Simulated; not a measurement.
**CH4F3GaO: single points with varied inputs**

How do the results and run time of CH4F3GaO respond when the settings are drawn wide?

Method: the settings change from run to run; program: unnamed code, Gaussian basis.

**1. The relaxed structure**

The geometry comes from an earlier relaxation with PBE0-D4 in a triple-zeta def2 set; it is a stationary point, not always the lowest conformer.

SMILES `C[OH+][Ga-]([F])([F])[F]`, 10 atoms, charge 0, spin multiplicity 1.

Atoms are counted from 1 here; the program's logs count them from 0.

Bond lengths: C1–O2 1.440 Å, C1–H7 1.089 Å, C1–H8 1.090 Å, C1–H9 1.087 Å, O2–Ga3 2.015 Å, O2–H10 0.965 Å, Ga3–F4 1.755 Å, Ga3–F5 1.742 Å, Ga3–F6 1.752 Å. Angles: O2–C1–H7 108.9°, O2–C1–H8 110.6°, O2–C1–H9 106.5°, H7–C1–H8 111.4°, H7–C1–H9 109.7°, H8–C1–H9 109.6°, C1–O2–Ga3 120.8°, C1–O2–H10 111.2°, Ga3–O2–H10 107.0°, O2–Ga3–F4 92.5°, O2–Ga3–F5 104.9°, O2–Ga3–F6 98.8°, F4–Ga3–F5 119.1°, F4–Ga3–F6 117.5°, F5–Ga3–F6 116.6°.

As a file:

```xyz
10
CH4F3GaO
C     0.5558   -0.8862    0.9946
O     0.5680   -0.3458   -0.3401
Ga   -0.6542    1.1733   -0.8500
F    -1.0035    0.4678   -2.4189
F     0.3429    2.5989   -0.7648
F    -1.8585    0.9813    0.4084
H     1.3218   -1.6571    1.0707
H    -0.4302   -1.2801    1.2392
H     0.7960   -0.0629    1.6625
H     0.4449   -1.0404   -0.9985
```

**2. B2GP-PLYP/def2-SVP**

This run has a point charge of 2.00 e beside it, high accuracy.

in.yaml

```yaml
crystal:
  periodic: [false, false, false]
  atoms:
    - {symbol: C, position_ang: [0.555823, -0.886245, 0.994623]}
    - {symbol: O, position_ang: [0.568045, -0.345795, -0.340147]}
    - {symbol: Ga, position_ang: [-0.654204, 1.173326, -0.850038]}
    - {symbol: F, position_ang: [-1.003544, 0.467791, -2.418949]}
    - {symbol: F, position_ang: [0.342950, 2.598944, -0.764802]}
    - {symbol: F, position_ang: [-1.858534, 0.981285, 0.408427]}
    - {symbol: H, position_ang: [1.321825, -1.657059, 1.070662]}
    - {symbol: H, position_ang: [-0.430210, -1.280051, 1.239198]}
    - {symbol: H, position_ang: [0.795964, -0.062936, 1.662536]}
    - {symbol: H, position_ang: [0.444887, -1.040361, -0.998508]}
basis:
  gaussian: {orbitals: def2-SVP, point_charges: [{charge: 2.00, position_ang: [6.093, 0.247, 0.926]}]}
hamiltonian: {xc: {name: B2GP-PLYP}}
accuracy: high
output: {forces: true}
```

Run with:

```
$ dft run in.yaml --threads 4 --pin off --events-out ev --progress --plain --max-ram 11315MiB
```

The program printed (excerpt; [...] marks lines left out):

```text
Functional definition: B2GP-PLYP
  name "B2GP-PLYP"
  cite "Karton, Tarnopolsky, Lamère, Schatz & Martin, J. Phys. Chem. A 112, 12868 (2008) doi:10.1021/jp801805p"
  cite "Becke, Phys. Rev. A 38, 3098 (1988) doi:10.1103/PhysRevA.38.3098"
  cite "Lee, Yang & Parr, Phys. Rev. B 37, 785 (1988) doi:10.1103/PhysRevB.37.785"
[...]
2698 factors; integrals over basis functions are off by at most 7.8e-9 eV
[...]
mean field -63628.55946860 eV, -2338.3064314845 hartree, gradient 5.7e-8 eV, S^2 0.000000; 0 other end points of the search recorded, 0 dependent functions left out
14 core orbitals not correlated: weight in the atoms' cores, before any rotation towards them, 1.000 or more for the frozen orbitals, at most 0.000 for the correlated occupied ones
reference -63628.55948926 eV, -2338.3064322438 hartree; 24, 24 occupied and 84, 84 virtual orbitals, 2698 factors
second order -34.52673458 eV of doubles, -0.00000000 eV of singles
[...]
Total energy: -63640.98911371 eV, -2338.7632125171 hartree
Atom 0 at     0.555823    -0.886245     0.994623 Å, force    -0.157105     0.122674    -0.267682 eV/Å
Atom 1 at     0.568045    -0.345795    -0.340147 Å, force     0.477922    -0.089927     0.284542 eV/Å
Atom 2 at    -0.654204     1.173326    -0.850038 Å, force    -1.025244     0.289586    -0.380928 eV/Å
Atom 3 at    -1.003544     0.467791    -2.418949 Å, force     0.265935    -0.009575     0.214822 eV/Å
Atom 4 at     0.342950     2.598944    -0.764802 Å, force     0.381550    -0.048889     0.099213 eV/Å
Atom 5 at    -1.858534     0.981285     0.408427 Å, force     0.349159    -0.091630     0.008534 eV/Å
Atom 6 at     1.321825    -1.657059     1.070662 Å, force     0.091056    -0.268636     0.024233 eV/Å
Atom 7 at    -0.430210    -1.280051     1.239198 Å, force    -0.126143    -0.079070     0.108073 eV/Å
Atom 8 at     0.795964    -0.062936     1.662536 Å, force    -0.075009     0.182668     0.166779 eV/Å
Atom 9 at     0.444887    -1.040361    -0.998508 Å, force    -0.235374    -0.129561    -0.220877 eV/Å
Dipole moment:     0.292971    -0.999658     0.393258 e Å
```

Wall time 15 s (4 threads of Arm Neoverse V2, shared host); peak memory 0.68 GiB.

Largest force 1.131 eV/Å, dipole 5.35 D.

**3. B3LYP5/6-31G***

Set apart from the defaults: atoms shaken by 0.03 Å.

in.yaml

```yaml
crystal:
  periodic: [false, false, false]
  atoms:
    - {symbol: C, position_ang: [0.494158, -0.826567, 1.016473]}
    - {symbol: O, position_ang: [0.569490, -0.320656, -0.398780]}
    - {symbol: Ga, position_ang: [-0.660730, 1.193055, -0.804976]}
    - {symbol: F, position_ang: [-1.007035, 0.413104, -2.366698]}
    - {symbol: F, position_ang: [0.287357, 2.568582, -0.717659]}
    - {symbol: F, position_ang: [-1.877611, 1.023408, 0.394865]}
    - {symbol: H, position_ang: [1.323433, -1.632167, 1.045580]}
    - {symbol: H, position_ang: [-0.397278, -1.213663, 1.237850]}
    - {symbol: H, position_ang: [0.784684, -0.073636, 1.679206]}
    - {symbol: H, position_ang: [0.455444, -1.073801, -1.037723]}
basis:
  gaussian: {orbitals: "6-31G*"}
hamiltonian: {xc: {name: B3LYP5}}
output: {forces: true}
```

Same command.

The program printed (excerpt; [...] marks lines left out):

```text
Functional definition: B3LYP5
  name "B3LYP5"
  cite "Stephens, Devlin, Chabalowski & Frisch, J. Phys. Chem. 98, 11623 (1994) doi:10.1021/j100096a001"
  cite "Becke, Phys. Rev. A 38, 3098 (1988) doi:10.1103/PhysRevA.38.3098"
  cite "Lee, Yang & Parr, Phys. Rev. B 37, 785 (1988) doi:10.1103/PhysRevB.37.785"
  cite "Vosko, Wilk & Nusair, Can. J. Phys. 58, 1200 (1980) doi:10.1139/p80-159"
[...]
1086 factors; integrals over basis functions are off by at most 8.5e-4 eV
[...]
mean field -63666.65633013 eV, -2339.7064653227 hartree, gradient 4.4e-5 eV, S^2 0.000000; 0 other end points of the search recorded, 0 dependent functions left out
[...]
reference -63666.65660636 eV, -2339.7064754738 hartree; 38, 38 occupied and 80, 80 virtual orbitals, 1086 factors
Total energy: -63666.65660636 eV, -2339.7064754738 hartree
Atom 0 at     0.494158    -0.826567     1.016473 Å, force     5.399800    -1.401937    -2.928102 eV/Å
Atom 1 at     0.569490    -0.320656    -0.398780 Å, force     0.035459    -1.010572     1.209249 eV/Å
Atom 2 at    -0.660730     1.193055    -0.804976 Å, force    -0.929790    -1.797762    -1.649519 eV/Å
Atom 3 at    -1.007035     0.413104    -2.366698 Å, force    -0.039482     0.243424     0.122303 eV/Å
Atom 4 at     0.287357     2.568582    -0.717659 Å, force     1.408946     2.090016     0.083305 eV/Å
Atom 5 at    -1.877611     1.023408     0.394865 Å, force    -0.792023    -0.197330     0.926177 eV/Å
Atom 6 at     1.323433    -1.632167     1.045580 Å, force    -1.388133     1.064288     0.223567 eV/Å
Atom 7 at    -0.397278    -1.213663     1.237850 Å, force    -3.919499    -1.485522     0.703791 eV/Å
Atom 8 at     0.784684    -0.073636     1.679206 Å, force     0.330758     1.638908     0.756260 eV/Å
Atom 9 at     0.455444    -1.073801    -1.037723 Å, force    -0.106035     0.856488     0.552968 eV/Å
Dipole moment:     0.507809    -0.941612     0.501960 e Å
```

Run time: 1.8 s. Hardware: 4 threads of Arm Neoverse V2, shared host; peak memory 0.27 GiB.

Largest force 6.301 eV/Å, dipole 5.68 D.

**4. PBE0-DH/6-31G***

in.yaml

```yaml
crystal:
  periodic: [false, false, false]
  atoms:
    - {symbol: C, position_ang: [0.555823, -0.886245, 0.994623]}
    - {symbol: O, position_ang: [0.568045, -0.345795, -0.340147]}
    - {symbol: Ga, position_ang: [-0.654204, 1.173326, -0.850038]}
    - {symbol: F, position_ang: [-1.003544, 0.467791, -2.418949]}
    - {symbol: F, position_ang: [0.342950, 2.598944, -0.764802]}
    - {symbol: F, position_ang: [-1.858534, 0.981285, 0.408427]}
    - {symbol: H, position_ang: [1.321825, -1.657059, 1.070662]}
    - {symbol: H, position_ang: [-0.430210, -1.280051, 1.239198]}
    - {symbol: H, position_ang: [0.795964, -0.062936, 1.662536]}
    - {symbol: H, position_ang: [0.444887, -1.040361, -0.998508]}
basis:
  gaussian: {orbitals: "6-31G*"}
hamiltonian: {xc: {name: PBE0-DH}}
output: {forces: true}
```

Launched as before.

The program printed (excerpt; [...] marks lines left out):

```text
Functional definition: PBE0-DH
  name "PBE0-DH"
  cite "Brémond & Adamo, J. Chem. Phys. 135, 024106 (2011) doi:10.1063/1.3604569"
  cite "Perdew, Burke & Ernzerhof, Phys. Rev. Lett. 77, 3865 (1996) doi:10.1103/PhysRevLett.77.3865"
[...]
1085 factors; integrals over basis functions are off by at most 8.2e-4 eV
[...]
mean field -63647.16373206 eV, -2338.9901255562 hartree, gradient 7.5e-6 eV, S^2 0.000000; 0 other end points of the search recorded, 0 dependent functions left out
14 core orbitals not correlated: weight in the atoms' cores, before any rotation towards them, 1.000 or more for the frozen orbitals, at most 0.000 for the correlated occupied ones
reference -63647.16376004 eV, -2338.9901265844 hartree; 24, 24 occupied and 80, 80 virtual orbitals, 1085 factors
second order -36.08166419 eV of doubles, -0.00000000 eV of singles
[...]
Total energy: -63651.67396806 eV, -2339.1558736721 hartree
Atom 0 at     0.555823    -0.886245     0.994623 Å, force    -0.071966     0.008733     0.013963 eV/Å
Atom 1 at     0.568045    -0.345795    -0.340147 Å, force     0.097548    -0.044410     0.204332 eV/Å
Atom 2 at    -0.654204     1.173326    -0.850038 Å, force    -0.145453     0.139530    -0.056831 eV/Å
Atom 3 at    -1.003544     0.467791    -2.418949 Å, force     0.084343     0.123469     0.347798 eV/Å
Atom 4 at     0.342950     2.598944    -0.764802 Å, force    -0.200583    -0.258436    -0.031802 eV/Å
Atom 5 at    -1.858534     0.981285     0.408427 Å, force     0.278965     0.000467    -0.235235 eV/Å
Atom 6 at     1.321825    -1.657059     1.070662 Å, force    -0.052684     0.063537    -0.029184 eV/Å
Atom 7 at    -0.430210    -1.280051     1.239198 Å, force     0.061045     0.037961    -0.041865 eV/Å
Atom 8 at     0.795964    -0.062936     1.662536 Å, force    -0.015697    -0.036154    -0.087541 eV/Å
Atom 9 at     0.444887    -1.040361    -0.998508 Å, force    -0.035518    -0.034698    -0.083636 eV/Å
Dipole moment:     0.481443    -1.003427     0.436997 e Å
```

Wall time 4.6 s (4 threads of Arm Neoverse V2, shared host); peak memory 0.31 GiB.

Largest force 0.379 eV/Å, dipole 5.74 D.

**5. r2SCAN0/def2-mTZVPP**

Options: atoms shaken by 0.08 Å.

in.yaml

```yaml
crystal:
  periodic: [false, false, false]
  atoms:
    - {symbol: C, position_ang: [0.508131, -0.941764, 1.055394]}
    - {symbol: O, position_ang: [0.571946, -0.516425, -0.441054]}
    - {symbol: Ga, position_ang: [-0.623748, 1.085146, -0.777114]}
    - {symbol: F, position_ang: [-1.107436, 0.605278, -2.313210]}
    - {symbol: F, position_ang: [0.307896, 2.543868, -0.797973]}
    - {symbol: F, position_ang: [-1.843861, 0.913248, 0.297613]}
    - {symbol: H, position_ang: [1.461092, -1.662592, 1.018993]}
    - {symbol: H, position_ang: [-0.428974, -1.192694, 1.271682]}
    - {symbol: H, position_ang: [0.842613, 0.011005, 1.740328]}
    - {symbol: H, position_ang: [0.506305, -1.057386, -1.016005]}
basis:
  gaussian: {orbitals: def2-mTZVPP}
hamiltonian: {xc: {name: r2SCAN0}}
```

The command is unchanged.

The program printed (excerpt; [...] marks lines left out):

```text
Functional definition: r2SCAN0
  name "r2SCAN0"
  cite "Bursch, Neugebauer, Ehlert & Grimme, J. Chem. Phys. 156, 134105 (2022) doi:10.1063/5.0086040"
  cite "Furness, Kaplan, Ning, Perdew & Sun, J. Phys. Chem. Lett. 11, 8208 (2020) doi:10.1021/acs.jpclett.0c02405"
  cite "Furness, Kaplan, Ning, Perdew & Sun, J. Phys. Chem. Lett. 11, 9248 (2020) doi:10.1021/acs.jpclett.0c03077"
  parent r2scan
[...]
1470 factors; their error is unknown
[...]
mean field -63676.66060461 eV, -2340.0741156288 hartree, gradient 6.1e-5 eV, S^2 0.000000; 0 other end points of the search recorded, 0 dependent functions left out
reference -63676.66061340 eV, -2340.0741159518 hartree; 38, 38 occupied and 133, 133 virtual orbitals, 1470 factors
Total energy: -63676.66061340 eV, -2340.0741159518 hartree
```

Run time: 3.2 s. Hardware: 4 threads of Arm Neoverse V2, shared host; peak memory 0.43 GiB.

**6. B3LYP/def2-TZVPD**

Set apart from the defaults: unrestricted orbitals, atoms shaken by 0.03 Å, D3(BJ) dispersion.

in.yaml

```yaml
crystal:
  periodic: [false, false, false]
  atoms:
    - {symbol: C, position_ang: [0.561737, -0.903291, 0.982708]}
    - {symbol: O, position_ang: [0.552557, -0.348910, -0.326373]}
    - {symbol: Ga, position_ang: [-0.650112, 1.185170, -0.835681]}
    - {symbol: F, position_ang: [-1.006181, 0.490032, -2.388291]}
    - {symbol: F, position_ang: [0.284123, 2.630270, -0.780817]}
    - {symbol: F, position_ang: [-1.857912, 0.982187, 0.425872]}
    - {symbol: H, position_ang: [1.315728, -1.665518, 1.069059]}
    - {symbol: H, position_ang: [-0.427606, -1.317680, 1.172984]}
    - {symbol: H, position_ang: [0.821394, -0.051323, 1.696330]}
    - {symbol: H, position_ang: [0.445188, -1.048702, -1.005201]}
basis:
  gaussian: {orbitals: def2-TZVPD}
magnetization: {spin_polarized: true, initial_magnetization: 0}
hamiltonian: {xc: {name: B3LYP}, dispersion: d3bj}
output: {forces: true}
```

Launched as before.

The program printed (excerpt; [...] marks lines left out):

```text
Functional definition: B3LYP
  name "B3LYP"
  cite "Stephens, Devlin, Chabalowski & Frisch, J. Phys. Chem. 98, 11623 (1994) doi:10.1021/j100096a001"
  cite "Becke, Phys. Rev. A 38, 3098 (1988) doi:10.1103/PhysRevA.38.3098"
  cite "Lee, Yang & Parr, Phys. Rev. B 37, 785 (1988) doi:10.1103/PhysRevB.37.785"
  cite "Vosko, Wilk & Nusair, Can. J. Phys. 58, 1200 (1980) doi:10.1139/p80-159"
[...]
1572 factors; their error is unknown
[...]
mean field -63688.48666943 eV, -2340.5087154948 hartree, gradient 4.0e-5 eV, S^2 0.000000; 0 other end points of the search recorded, 0 dependent functions left out
[...]
reference -63688.48698810 eV, -2340.5087272058 hartree; 38, 38 occupied and 249, 249 virtual orbitals, 1572 factors
Total energy: -63688.77310317 eV, -2340.5192417407 hartree
Atom 0 at     0.561737    -0.903291     0.982708 Å, force    -0.156232     1.039339     1.560114 eV/Å
Atom 1 at     0.552557    -0.348910    -0.326373 Å, force     0.302847    -0.207141    -1.269869 eV/Å
Atom 2 at    -0.650112     1.185170    -0.835681 Å, force    -0.394705    -0.275631     0.450797 eV/Å
Atom 3 at    -1.006181     0.490032    -2.388291 Å, force    -0.148470    -0.323946    -0.703228 eV/Å
Atom 4 at     0.284123     2.630270    -0.780817 Å, force     0.525303     0.685041     0.064912 eV/Å
Atom 5 at    -1.857912     0.982187     0.425872 Å, force    -0.106506    -0.014129     0.135327 eV/Å
Atom 6 at     1.315728    -1.665518     1.069059 Å, force     0.373944    -0.282631    -0.089022 eV/Å
Atom 7 at    -0.427606    -1.317680     1.172984 Å, force     0.074661     0.101883     0.419523 eV/Å
Atom 8 at     0.821394    -0.051323     1.696330 Å, force    -0.547974    -1.223168    -0.929751 eV/Å
Atom 9 at     0.445188    -1.048702    -1.005201 Å, force     0.077131     0.500384     0.361196 eV/Å
Dipole moment:     0.551978    -0.994446     0.406251 e Å
```

Run time: 11 s. Hardware: 4 threads of Arm Neoverse V2, shared host; peak memory 1.3 GiB.

Largest force 1.881 eV/Å, dipole 5.80 D, ⟨S²⟩ 0.000.

**7. r2SCANh/6-31G***

Set apart from the defaults: unrestricted orbitals, density fitting with def2-universal-jkfit.

in.yaml

```yaml
crystal:
  periodic: [false, false, false]
  atoms:
    - {symbol: C, position_ang: [0.555823, -0.886245, 0.994623]}
    - {symbol: O, position_ang: [0.568045, -0.345795, -0.340147]}
    - {symbol: Ga, position_ang: [-0.654204, 1.173326, -0.850038]}
    - {symbol: F, position_ang: [-1.003544, 0.467791, -2.418949]}
    - {symbol: F, position_ang: [0.342950, 2.598944, -0.764802]}
    - {symbol: F, position_ang: [-1.858534, 0.981285, 0.408427]}
    - {symbol: H, position_ang: [1.321825, -1.657059, 1.070662]}
    - {symbol: H, position_ang: [-0.430210, -1.280051, 1.239198]}
    - {symbol: H, position_ang: [0.795964, -0.062936, 1.662536]}
    - {symbol: H, position_ang: [0.444887, -1.040361, -0.998508]}
basis:
  gaussian: {orbitals: "6-31G*", fitting: {mean_field: def2-universal-jkfit}}
magnetization: {spin_polarized: true, initial_magnetization: 0}
hamiltonian: {xc: {name: r2SCANh}}
output: {forces: true}
```

Launched as before.

The program printed (excerpt; [...] marks lines left out):

```text
Functional definition: r2SCANh
  name "r2SCANh"
  cite "Bursch, Neugebauer, Ehlert & Grimme, J. Chem. Phys. 156, 134105 (2022) doi:10.1063/5.0086040"
  cite "Furness, Kaplan, Ning, Perdew & Sun, J. Phys. Chem. Lett. 11, 8208 (2020) doi:10.1021/acs.jpclett.0c02405"
  cite "Furness, Kaplan, Ning, Perdew & Sun, J. Phys. Chem. Lett. 11, 9248 (2020) doi:10.1021/acs.jpclett.0c03077"
  parent r2scan
[...]
721 factors; integrals over basis functions are off by at most 5.1e-2 eV
[...]
mean field -63667.62851561 eV, -2339.7421924799 hartree, gradient 3.0e-5 eV, S^2 0.000000; 0 other end points of the search recorded, 0 dependent functions left out
[...]
reference -63667.62853936 eV, -2339.7421933530 hartree; 38, 38 occupied and 80, 80 virtual orbitals, 721 factors
Total energy: -63667.62853936 eV, -2339.7421933530 hartree
Atom 0 at     0.555823    -0.886245     0.994623 Å, force    -0.091876    -0.080231     0.195773 eV/Å
Atom 1 at     0.568045    -0.345795    -0.340147 Å, force     0.213385     0.196613     0.056135 eV/Å
Atom 2 at    -0.654204     1.173326    -0.850038 Å, force    -0.159260     0.142943    -0.054157 eV/Å
Atom 3 at    -1.003544     0.467791    -2.418949 Å, force     0.065419     0.063014     0.225892 eV/Å
Atom 4 at     0.342950     2.598944    -0.764802 Å, force    -0.117442    -0.153346    -0.022378 eV/Å
Atom 5 at    -1.858534     0.981285     0.408427 Å, force     0.193369    -0.022185    -0.127955 eV/Å
Atom 6 at     1.321825    -1.657059     1.070662 Å, force     0.036339    -0.021709    -0.018218 eV/Å
Atom 7 at    -0.430210    -1.280051     1.239198 Å, force    -0.060169    -0.005197    -0.006204 eV/Å
Atom 8 at     0.795964    -0.062936     1.662536 Å, force     0.004582     0.059779    -0.026435 eV/Å
Atom 9 at     0.444887    -1.040361    -0.998508 Å, force    -0.084347    -0.179682    -0.222456 eV/Å
Dipole moment:     0.480490    -0.993449     0.429037 e Å
```

It took 4.1 s on 4 threads of Arm Neoverse V2, shared host; peak memory 0.41 GiB.

Largest force 0.298 eV/Å, dipole 5.69 D, ⟨S²⟩ 0.000.

**8. wB97X/cc-pVTZ**

Options: the search for lower states set to off.

in.yaml: that of step 7 with these lines changed.

```diff
@@ -14,5 +14,5 @@
 basis:
-  gaussian: {orbitals: "6-31G*", fitting: {mean_field: def2-universal-jkfit}}
-magnetization: {spin_polarized: true, initial_magnetization: 0}
-hamiltonian: {xc: {name: r2SCANh}}
+  gaussian: {orbitals: cc-pVTZ}
+hamiltonian: {xc: {name: wB97X}}
+scf: {lower_state_search: off}
 output: {forces: true}
```

Launched as before.

The program printed (excerpt; [...] marks lines left out):

```text
Functional definition: wB97X
  name "wB97X"
  cite "Chai & Head-Gordon, J. Chem. Phys. 128, 084106 (2008) doi:10.1063/1.2834918"
  cite "Becke, J. Chem. Phys. 107, 8554 (1997) doi:10.1063/1.475007"
[...]
  # The coefficients of nought are those of the uniform gas.
[...]
      + exact_x_lr(omega)
[...]
      + integral(e_c_pw_opposite_spin*poly(b97_u_opposite, 1, cos1, cos2, cos3, cos4))
[...]
1394 factors; their error is unknown
313 factors; integrals over basis functions are off by at most 6.7e-6 eV
[...]
mean field -63686.15588954 eV, -2340.4230609138 hartree, gradient 3.4e-6 eV, S^2 0.000000; 0 other end points of the search recorded, 0 dependent functions left out
[...]
reference -63686.15584787 eV, -2340.4230593822 hartree; 38, 38 occupied and 211, 211 virtual orbitals, 1394 factors
Total energy: -63686.15584787 eV, -2340.4230593822 hartree
[...]
Atom 1 at     0.568045    -0.345795    -0.340147 Å, force    -0.026412    -0.077940    -0.199344 eV/Å
Atom 2 at    -0.654204     1.173326    -0.850038 Å, force     0.002911     0.003970    -0.007328 eV/Å
Atom 3 at    -1.003544     0.467791    -2.418949 Å, force    -0.012847    -0.014220    -0.044159 eV/Å
Atom 4 at     0.342950     2.598944    -0.764802 Å, force     0.035064     0.053974     0.001815 eV/Å
Atom 5 at    -1.858534     0.981285     0.408427 Å, force    -0.033084    -0.017055     0.050131 eV/Å
Atom 6 at     1.321825    -1.657059     1.070662 Å, force    -0.048692     0.045317    -0.005309 eV/Å
Atom 7 at    -0.430210    -1.280051     1.239198 Å, force     0.047215     0.028080    -0.024526 eV/Å
Atom 8 at     0.795964    -0.062936     1.662536 Å, force    -0.014798    -0.035709    -0.033010 eV/Å
Atom 9 at     0.444887    -1.040361    -0.998508 Å, force     0.035187     0.076404     0.061218 eV/Å
Dipole moment:     0.502050    -0.989521     0.436411 e Å
Checks for a lower state left out: stability, starts, cluster_reference, orbital_swaps, neighbouring_geometries, increment
```

It took 6 s on 4 threads of Arm Neoverse V2, shared host; peak memory 0.82 GiB.

Largest force 0.216 eV/Å, dipole 5.73 D.

(Part 1 of 2 ends here.)
